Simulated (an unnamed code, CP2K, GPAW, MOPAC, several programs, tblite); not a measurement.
**InO2H (Pnnm) from semi-empirical methods to plane-wave DFT**

InO2H (Pnnm) from a database of computed structures, relaxed with r2SCAN in the unnamed code, was computed with several methods. It is orthorhombic, Pnnm (No. 58); conventional cell a = 4.519 Å, b = 5.272 Å, c = 3.286 Å, 9.79 Å³ an atom. In has 6 O at 2.18–2.19 Å; H has 2 O at 1.21 Å; O has 1 H at 1.21 Å and 3 In at 2.18–2.19 Å. No spin polarisation and no zero-point or thermal motion.

```cif
data_structure
_symmetry_space_group_name_H-M 'Pnnm'
_symmetry_Int_Tables_number 58
_cell_length_a 4.5194
_cell_length_b 5.2723
_cell_length_c 3.2856
_cell_angle_alpha 90.000
_cell_angle_beta 90.000
_cell_angle_gamma 90.000
_cell_volume 78.29
loop_
_atom_site_label
_atom_site_type_symbol
_atom_site_symmetry_multiplicity
_atom_site_Wyckoff_symbol
_atom_site_fract_x
_atom_site_fract_y
_atom_site_fract_z
_atom_site_occupancy
In1 In 2 a 0.50000 0.50000 0.50000 1
H1 H 2 c 0.50000 0.00000 0.50000 1
O1 O 4 g 0.27969 0.86930 0.50000 1
```

Gaps and times are for a single point on this cell; volume and bulk modulus come from each method's own relaxation or energy curve at fixed shape, which is too stiff where a cell has free coordinates or axes. Times are rough, from shared hosts (Arm Neoverse V1), and each method has its own mesh and cell size. A dagger marks a closed or tiny gap in a crystal that DFT finds insulating: a failure of the method or a wrong SCF state. A double dagger marks a value from a curve with shape and coordinates held. A star marks a curve whose lowest point is an end point. PM6 (MOPAC), PM7 (MOPAC), GFN2-xTB (tblite) treat a cluster of cells at its zone centre, which samples few k points: where these miss a band edge, the gap comes out too large for that reason alone. Gaps from k meshes are read at a limited set of points (mesh, symmetry points, PBE's band edges), so each method's own least gap may be somewhat smaller. xTB and the PM methods were fitted mostly to molecules, and can miss a solid's gap by electronvolts. Minimal bases can be far off for gaps. GLLB-SC's gap includes the derivative discontinuity. d marks a direct gap, i an indirect one (no mark: not told apart), a dash a value that wasn't computed or didn't pass its checks.

```json
{"method": "light PBE (260 eV, its own mesh)", "kind": "light plane-wave", "gap (eV)": "2.00 d", "own volume (Å³/atom)": "–", "bulk modulus (GPa)": "–", "atoms computed": "8", "processor time": "1.8 s"}
{"method": "PM6 (MOPAC)", "kind": "semi-empirical", "gap (eV)": "9.23", "own volume (Å³/atom)": "–", "bulk modulus (GPa)": "–", "atoms computed": "96"}
{"method": "PM7 (MOPAC)", "kind": "semi-empirical", "gap (eV)": "9.34", "own volume (Å³/atom)": "–", "bulk modulus (GPa)": "–", "atoms computed": "96"}
{"method": "GFN2-xTB (tblite)", "kind": "tight binding", "gap (eV)": "0.06†", "own volume (Å³/atom)": "9.58‡", "bulk modulus (GPa)": "–", "atoms computed": "96"}
{"method": "PBE/SZV (CP2K)", "kind": "small basis", "gap (eV)": "1.64 d", "own volume (Å³/atom)": "10.85*‡", "bulk modulus (GPa)": "–", "atoms computed": "8"}
{"method": "PBE", "kind": "semilocal", "gap (eV)": "2.10 d", "own volume (Å³/atom)": "10.17", "bulk modulus (GPa)": "–", "atoms computed": "8", "processor time": "14 s"}
{"method": "r2SCAN", "kind": "semilocal", "gap (eV)": "2.68 d", "own volume (Å³/atom)": "9.79", "bulk modulus (GPa)": "–", "atoms computed": "8", "processor time": "36 s"}
{"method": "PBE/DZVP (CP2K)", "kind": "small basis", "gap (eV)": "2.05 d", "own volume (Å³/atom)": "10.28‡", "bulk modulus (GPa)": "–", "atoms computed": "8"}
{"method": "GLLB-SC (GPAW)", "kind": "model potential", "gap (eV)": "3.97", "own volume (Å³/atom)": "–", "bulk modulus (GPa)": "–", "atoms computed": "8"}
```

Against r2SCAN (2.68 eV) and with closed or daggered gaps left aside, the nearest gap at the points sampled is that of PBE (-0.57 eV) and the farthest that of PM7 (MOPAC) (+6.66 eV). r2SCAN is only a yardstick of convenience: semilocal gaps usually lie below measured ones, which GLLB-SC and hybrids aim to mend.

Volumes against r2SCAN's: PBE +3.9 %.

Runs without a result: GFN1-xTB (tblite) (single point).

The runs are scalar-relativistic, without spin-orbit coupling.
